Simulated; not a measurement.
Write the native input for the program that does the following.

* Task: relaxation of cell and atoms
* Functional: LDA
* Potentials or basis: built-in PAW
* Cutoff: 420 eV (not typed: the program's choice for these potentials)
* k mesh: 6 × 6 × 6
* Occupations: fermi-dirac, width 0.05 eV
* Spin: spin-orbit coupling, no magnetisation

The system is SrMg.

```
Sr Mg
1.0
     2.04181    1.17884    5.52242
    -2.04181    1.17884    5.52242
     0.00000   -2.35768    5.52242
Sr Mg
1 1
Direct
  0.50000 0.50000 0.50000
  0.00000 0.00000 0.00000
```

The cell comes from a database or a generator and needn't be the stable form of this composition.

The input as run:

input.yaml

```yaml
crystal:
  lattice:
    - [2.0418069193, 1.1788377745, 5.5224155537]
    - [-2.0418069193, 1.1788377745, 5.5224155537]
    - [0.0, -2.357675549, 5.5224155537]
  atoms:
    - { symbol: Sr, position: [0.5, 0.5, 0.5] }
    - { symbol: Mg, position: [0.0, 0.0, 0.0] }
hamiltonian:
  xc: lda
  pseudopotentials: { kind: paw_fr }
magnetization:
  noncollinear: true
  spin_orbit: true
kpoints:
  mp_grid: { grid: [6, 6, 6] }
scf:
  occupations: { method: fermi_dirac, width: 0.05 }
output:
  forces: true
  stress: true
  eigenvalues: true
relax:
  f_tol: 0.01
  max_steps: 40
  cell: { stress_tol: 0.05 }
```

Potentials or basis: built-in PAW.

Run with:

```sh
$ dft run input.yaml --threads 2 --pin off --max-ram 5632MiB --backend cpu --events-out ev --progress --plain --runs-dir out
```

It gave:

```yaml
Relaxed_volume: 35.43 Å³/atom
Relaxed_cell: a = 5.968 Å, b = 5.968 Å, c = 5.968 Å, α = 37.56°, β = 37.56°, γ = 37.56°
Space_group_after_relaxing_to_0.05_Å: R-3m (No. 166)
Energy_gained_by_relaxing: 23.3 meV/atom
Ionic_steps: 6
Pressure_after_relaxing: 0.0 GPa
Band_gap_on_the_k_mesh: none (metal or under the smearing width)
```

Caveat: the plane-wave basis is chosen anew once the cell has moved, so the energies of steps on either side of that aren't comparable; the PAW data sets come from PBE, with cores solved anew for the run's functional, which leaves a small shift of forces and pressure.

Run time: 23 s on 2 threads of Intel(R) Xeon(R) Platinum 8488C (Sapphire Rapids) (shared host), peak memory 0.56 GiB.
